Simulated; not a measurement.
**BF₃H₃P: one molecule under many settings**

Aim: run BF₃H₃P under a spread of inputs, and see what each costs and gives.

Method: the settings change from run to run; program: unnamed code, Gaussian basis.

**1. The molecule**

The structure was relaxed beforehand with PBE0-D4 in a triple-zeta def2 set.

8 atoms, charge 0, spin multiplicity 1.

Atoms are counted from 1 here; the program's logs count them from 0.

Bond lengths: B1–P2 1.835 Å, B1–H6 1.207 Å, B1–H7 1.207 Å, B1–H8 1.207 Å, P2–F3 1.542 Å, P2–F4 1.542 Å, P2–F5 1.542 Å. Angles: P2–B1–H6 102.9°, P2–B1–H7 102.9°, P2–B1–H8 102.9°, H6–B1–H7 115.1°, H6–B1–H8 115.1°, H7–B1–H8 115.2°, B1–P2–F3 117.7°, B1–P2–F4 117.7°, B1–P2–F5 117.7°, F3–P2–F4 100.1°, F3–P2–F5 100.1°, F4–P2–F5 100.1°.

As a file:

```xyz
8
charge 0, multiplicity 1
B    -0.07995    0.95822    0.50300
P     0.05525   -0.66222   -0.34772
F     0.30141   -1.91080    0.52342
F    -1.15594   -1.14192   -1.17314
F     1.17876   -0.83315   -1.39029
H    -1.02279    0.79835    1.23996
H    -0.26604    1.72738   -0.40878
H     0.98930    1.06414    1.05354
```

**2. r2SCAN50/6-31++G****

Options: atoms shaken by 0.15 Å, D3(BJ) with three-body dispersion, the search for lower states set to light.

Input file in.yaml:

```yaml
crystal:
  periodic: [false, false, false]
  atoms:
    - {symbol: B, position_ang: [-0.028088, 1.149871, 0.537304]}
    - {symbol: P, position_ang: [0.120195, -0.634572, -0.327413]}
    - {symbol: F, position_ang: [0.397767, -2.007986, 0.316098]}
    - {symbol: F, position_ang: [-1.225661, -1.270493, -1.125268]}
    - {symbol: F, position_ang: [1.011517, -0.754580, -1.256820]}
    - {symbol: H, position_ang: [-1.050361, 0.591735, 1.277973]}
    - {symbol: H, position_ang: [-0.321644, 1.897160, -0.057768]}
    - {symbol: H, position_ang: [0.922813, 1.042962, 0.920989]}
basis:
  gaussian: {orbitals: "6-31++G**"}
hamiltonian: {xc: {name: r2SCAN50}, dispersion: d3bjatm}
scf: {lower_state_search: light}
output: {forces: true}
```

Launch:

```
$ dft run in.yaml --threads 4 --pin off --events-out ev --progress --plain --max-ram 10444MiB
```

The program printed, shortened:

```text
Functional definition: r2SCAN50
  name "r2SCAN50"
  cite "Bursch, Neugebauer, Ehlert & Grimme, J. Chem. Phys. 156, 134105 (2022) doi:10.1063/5.0086040"
  cite "Furness, Kaplan, Ning, Perdew & Sun, J. Phys. Chem. Lett. 11, 8208 (2020) doi:10.1021/acs.jpclett.0c02405"
  cite "Furness, Kaplan, Ning, Perdew & Sun, J. Phys. Chem. Lett. 11, 9248 (2020) doi:10.1021/acs.jpclett.0c03077"
  parent r2scan
[...]
979 factors; integrals over basis functions are off by at most 1.3e-3 eV
[...]
mean field -18155.14537342 eV, -667.1892864738 hartree, gradient 2.3e-5 eV, S^2 0.000000; 0 other end points of the search recorded, 0 dependent functions left out
[...]
reference -18155.14539165 eV, -667.1892871434 hartree; 25, 25 occupied and 92, 92 virtual orbitals, 979 factors
Total energy: -18155.19375871 eV, -667.1910646004 hartree
Atom 0 at    -0.028088     1.149871     0.537304 Å, force    -5.106794    -8.402620     3.683521 eV/Å
Atom 1 at     0.120195    -0.634572    -0.327413 Å, force   -18.916875     1.355601    13.133509 eV/Å
Atom 2 at     0.397767    -2.007986     0.316098 Å, force     0.102647    -0.119231     2.051307 eV/Å
Atom 3 at    -1.225661    -1.270493    -1.125268 Å, force     2.150883     1.760413     1.362277 eV/Å
Atom 4 at     1.011517    -0.754580    -1.256820 Å, force    16.520584    -1.470589   -17.507881 eV/Å
Atom 5 at    -1.050361     0.591735     1.277973 Å, force     1.868403     1.416495    -0.632368 eV/Å
Atom 6 at    -0.321644     1.897160    -0.057768 Å, force    -2.216787     5.457390    -5.080829 eV/Å
Atom 7 at     0.922813     1.042962     0.920989 Å, force     5.597939     0.002540     2.990465 eV/Å
Dipole moment:     0.441292    -0.055502    -0.208807 e Å
```

Wall time 3 s (4 threads of Arm Neoverse V1, shared host).

Largest force 24.117 eV/Å, dipole 2.36 D.

**3. wPBEh/def2-SVP**

Options: high accuracy.

Input file in.yaml:

```yaml
crystal:
  periodic: [false, false, false]
  atoms:
    - {symbol: B, position_ang: [-0.079952, 0.958215, 0.503000]}
    - {symbol: P, position_ang: [0.055255, -0.662221, -0.347723]}
    - {symbol: F, position_ang: [0.301411, -1.910795, 0.523420]}
    - {symbol: F, position_ang: [-1.155940, -1.141923, -1.173136]}
    - {symbol: F, position_ang: [1.178760, -0.833150, -1.390288]}
    - {symbol: H, position_ang: [-1.022795, 0.798353, 1.239964]}
    - {symbol: H, position_ang: [-0.266040, 1.727384, -0.408778]}
    - {symbol: H, position_ang: [0.989301, 1.064136, 1.053542]}
basis:
  gaussian: {orbitals: def2-SVP}
hamiltonian: {xc: {name: wPBEh}}
accuracy: high
output: {forces: true}
```

Same command.

The program printed, shortened:

```text
Functional definition: wPBEh
  name "wPBEh"
  cite "Heyd, Scuseria & Ernzerhof, J. Chem. Phys. 118, 8207 (2003) doi:10.1063/1.1564060"
  cite "Krukau, Vydrov, Izmaylov & Scuseria, J. Chem. Phys. 125, 224106 (2006) doi:10.1063/1.2404663"
  cite "Heyd & Scuseria, J. Chem. Phys. 120, 7274 (2004) doi:10.1063/1.1668634"
  cite "Ernzerhof & Perdew, J. Chem. Phys. 109, 3313 (1998) doi:10.1063/1.476928"
  cite "Perdew, Burke & Ernzerhof, Phys. Rev. Lett. 77, 3865 (1996) doi:10.1103/PhysRevLett.77.3865"
  parent pbe
[...]
1920 factors; integrals over basis functions are off by at most 5.9e-9 eV
82 factors; integrals over basis functions are off by at most 1.8e-9 eV
[...]
mean field -18145.58752809 eV, -666.8380421363 hartree, gradient 7.2e-8 eV, S^2 0.000000; 0 other end points of the search recorded, 0 dependent functions left out
[...]
reference -18145.58753077 eV, -666.8380422349 hartree; 25, 25 occupied and 64, 64 virtual orbitals, 1920 factors
Total energy: -18145.58753077 eV, -666.8380422349 hartree
Atom 0 at    -0.079952     0.958215     0.503000 Å, force     0.011790    -0.141461    -0.074174 eV/Å
Atom 1 at     0.055255    -0.662221    -0.347723 Å, force    -0.130905     1.569632     0.824100 eV/Å
Atom 2 at     0.301411    -1.910795     0.523420 Å, force     0.205036    -1.043884     0.720617 eV/Å
Atom 3 at    -1.155940    -1.141923    -1.173136 Å, force    -1.006054    -0.404865    -0.689366 eV/Å
Atom 4 at     1.178760    -0.833150    -1.390288 Å, force     0.934179    -0.148254    -0.869663 eV/Å
Atom 5 at    -1.022795     0.798353     1.239964 Å, force    -0.177830    -0.018460     0.144309 eV/Å
Atom 6 at    -0.266040     1.727384    -0.408778 Å, force    -0.035923     0.155811    -0.165074 eV/Å
Atom 7 at     0.989301     1.064136     1.053542 Å, force     0.199707     0.031481     0.109251 eV/Å
Dipole moment:     0.026582    -0.318602    -0.167311 e Å
```

It took 2.9 s on 4 threads of Arm Neoverse V1, shared host.

Largest force 1.778 eV/Å, dipole 1.73 D.

**4. r2SCAN/def2-SVP**

Options: atoms shaken by 0.08 Å, D3(BJ) with three-body dispersion.

Input file in.yaml:

```yaml
crystal:
  periodic: [false, false, false]
  atoms:
    - {symbol: B, position_ang: [-0.057445, 0.857228, 0.596842]}
    - {symbol: P, position_ang: [-0.001936, -0.613469, -0.434153]}
    - {symbol: F, position_ang: [0.277826, -1.898639, 0.500370]}
    - {symbol: F, position_ang: [-1.075454, -1.279843, -1.243514]}
    - {symbol: F, position_ang: [1.159434, -0.750188, -1.485691]}
    - {symbol: H, position_ang: [-1.016753, 0.801137, 1.119706]}
    - {symbol: H, position_ang: [-0.428867, 1.653857, -0.340493]}
    - {symbol: H, position_ang: [1.016388, 1.034169, 1.058757]}
basis:
  gaussian: {orbitals: def2-SVP}
hamiltonian: {xc: {name: r2SCAN}, dispersion: d3bjatm}
output: {forces: true}
```

Same command.

The program printed, shortened:

```text
Functional definition: r2SCAN
  name "r2SCAN"
  cite "Furness, Kaplan, Ning, Perdew & Sun, J. Phys. Chem. Lett. 11, 8208 (2020) doi:10.1021/acs.jpclett.0c02405"
  cite "Furness, Kaplan, Ning, Perdew & Sun, J. Phys. Chem. Lett. 11, 9248 (2020) doi:10.1021/acs.jpclett.0c03077"
  parent r2scan
[...]
979 factors; their error is unknown
[...]
mean field -18151.36031959 eV, -667.0501883109 hartree, gradient 3.4e-5 eV, S^2 0.000000; 0 other end points of the search recorded, 0 dependent functions left out
[...]
reference -18151.36032671 eV, -667.0501885725 hartree; 25, 25 occupied and 64, 64 virtual orbitals, 979 factors
Total energy: -18151.39754677 eV, -667.0515563848 hartree
Atom 0 at    -0.057445     0.857228     0.596842 Å, force     0.983201     1.817869    -3.541119 eV/Å
Atom 1 at    -0.001936    -0.613469    -0.434153 Å, force     3.081595    -1.006422     2.851878 eV/Å
Atom 2 at     0.277826    -1.898639     0.500370 Å, force     0.273306     0.448530    -0.484130 eV/Å
Atom 3 at    -1.075454    -1.279843    -1.243514 Å, force    -3.028570    -0.612451    -1.938503 eV/Å
Atom 4 at     1.159434    -0.750188    -1.485691 Å, force     0.292624     0.206671    -0.015433 eV/Å
Atom 5 at    -1.016753     0.801137     1.119706 Å, force    -2.868410    -0.548466     2.330778 eV/Å
Atom 6 at    -0.428867     1.653857    -0.340493 Å, force     0.761204    -0.280873     0.546103 eV/Å
Atom 7 at     1.016388     1.034169     1.058757 Å, force     0.505050    -0.024858     0.250426 eV/Å
Dipole moment:    -0.094092    -0.142234    -0.220512 e Å
```

It took 1.6 s on 4 threads of Arm Neoverse V1, shared host.

Largest force 4.318 eV/Å, dipole 1.34 D.

**5. BHLYP/cc-pVTZ**

Input file in.yaml:

```yaml
crystal:
  periodic: [false, false, false]
  atoms:
    - {symbol: B, position_ang: [-0.079952, 0.958215, 0.503000]}
    - {symbol: P, position_ang: [0.055255, -0.662221, -0.347723]}
    - {symbol: F, position_ang: [0.301411, -1.910795, 0.523420]}
    - {symbol: F, position_ang: [-1.155940, -1.141923, -1.173136]}
    - {symbol: F, position_ang: [1.178760, -0.833150, -1.390288]}
    - {symbol: H, position_ang: [-1.022795, 0.798353, 1.239964]}
    - {symbol: H, position_ang: [-0.266040, 1.727384, -0.408778]}
    - {symbol: H, position_ang: [0.989301, 1.064136, 1.053542]}
basis:
  gaussian: {orbitals: cc-pVTZ}
hamiltonian: {xc: {name: BHLYP}}
```

The command is unchanged.

The program printed:

```text
Functional definition: BHLYP
  name "BHLYP"
  cite "Becke, J. Chem. Phys. 98, 1372 (1993) doi:10.1063/1.464304"
  cite "Becke, Phys. Rev. A 38, 3098 (1988) doi:10.1103/PhysRevA.38.3098"
  cite "Lee, Yang & Parr, Phys. Rev. B 37, 785 (1988) doi:10.1103/PhysRevB.37.785"
  parameter a = 0.5
  exchange = (1 - a)*b88_x + a*exact_x
  correlation = lyp_c
1267 factors; their error is unknown
mean field evaluation 1: about -18163.2283 eV, gradient 4.9e1 eV
mean field evaluation 2: about -18164.2604 eV, gradient 4.6e1 eV
mean field evaluation 4: about -18167.4251 eV, gradient 1.1e0 eV
mean field evaluation 8: about -18167.6162 eV, gradient 4.2e-1 eV
mean field evaluation 16: about -18167.6163 eV, gradient 2.8e-5 eV
mean field -18167.61627220 eV, -667.6475835509 hartree, gradient 2.8e-5 eV, S^2 0.000000; 0 other end points of the search recorded, 0 dependent functions left out
reference -18167.61641906 eV, -667.6475889477 hartree; 25, 25 occupied and 171, 171 virtual orbitals, 1267 factors
Total energy: -18167.61641906 eV, -667.6475889477 hartree
```

It took 1.6 s on 4 threads of Arm Neoverse V1, shared host.

**6. revPBE/6-31G***

Options: atoms shaken by 0.08 Å, density fitting with def2-universal-jkfit, D3(BJ) dispersion, the search for lower states set to full.

Input file in.yaml:

```yaml
crystal:
  periodic: [false, false, false]
  atoms:
    - {symbol: B, position_ang: [-0.092871, 1.004409, 0.622236]}
    - {symbol: P, position_ang: [0.103956, -0.667160, -0.369751]}
    - {symbol: F, position_ang: [0.344632, -2.101323, 0.479991]}
    - {symbol: F, position_ang: [-1.076655, -1.220524, -1.154805]}
    - {symbol: F, position_ang: [1.143692, -0.961219, -1.583969]}
    - {symbol: H, position_ang: [-1.028918, 0.797338, 1.282720]}
    - {symbol: H, position_ang: [-0.197836, 1.852313, -0.377546]}
    - {symbol: H, position_ang: [0.763489, 1.056263, 1.031214]}
basis:
  gaussian: {orbitals: "6-31G*", fitting: {mean_field: def2-universal-jkfit}}
hamiltonian: {xc: {name: revPBE}, dispersion: d3bj}
scf: {lower_state_search: full}
```

The command is unchanged.

The program printed:

```text
Functional definition: revPBE
  name "revPBE"
  cite "Zhang & Yang, Phys. Rev. Lett. 80, 890 (1998) doi:10.1103/PhysRevLett.80.890"
  cite "Perdew, Burke & Ernzerhof, Phys. Rev. Lett. 77, 3865 (1996) doi:10.1103/PhysRevLett.77.3865"
  parameter kappa = 1.245
  parameter beta = 0.06672455060314922
  exchange = pbe_x(kappa = kappa, mu = beta*pi^2/3)
  correlation = pbe_c(beta = beta)
488 factors; integrals over basis functions are off by at most 7.2e-2 eV
mean field evaluation 1: about -18152.6347 eV, gradient 5.4e1 eV
mean field evaluation 2: about -18152.6353 eV, gradient 5.4e1 eV
mean field evaluation 4: about -18158.9706 eV, gradient 1.2e1 eV
mean field evaluation 8: about -18159.3364 eV, gradient 2.0e-1 eV
mean field evaluation 16: about -18159.3363 eV, gradient 3.0e-5 eV
mean field -18159.33627684 eV, -667.3432993337 hartree, gradient 3.0e-5 eV, S^2 0.000000; 0 other end points of the search recorded, 0 dependent functions left out
reference -18159.33630985 eV, -667.3433005467 hartree; 25, 25 occupied and 60, 60 virtual orbitals, 488 factors
Total energy: -18159.69377829 eV, -667.3564372696 hartree
```

Run time: 0.55 s. Hardware: 4 threads of Arm Neoverse V1, shared host.

(Continued in part 2 of 2.)
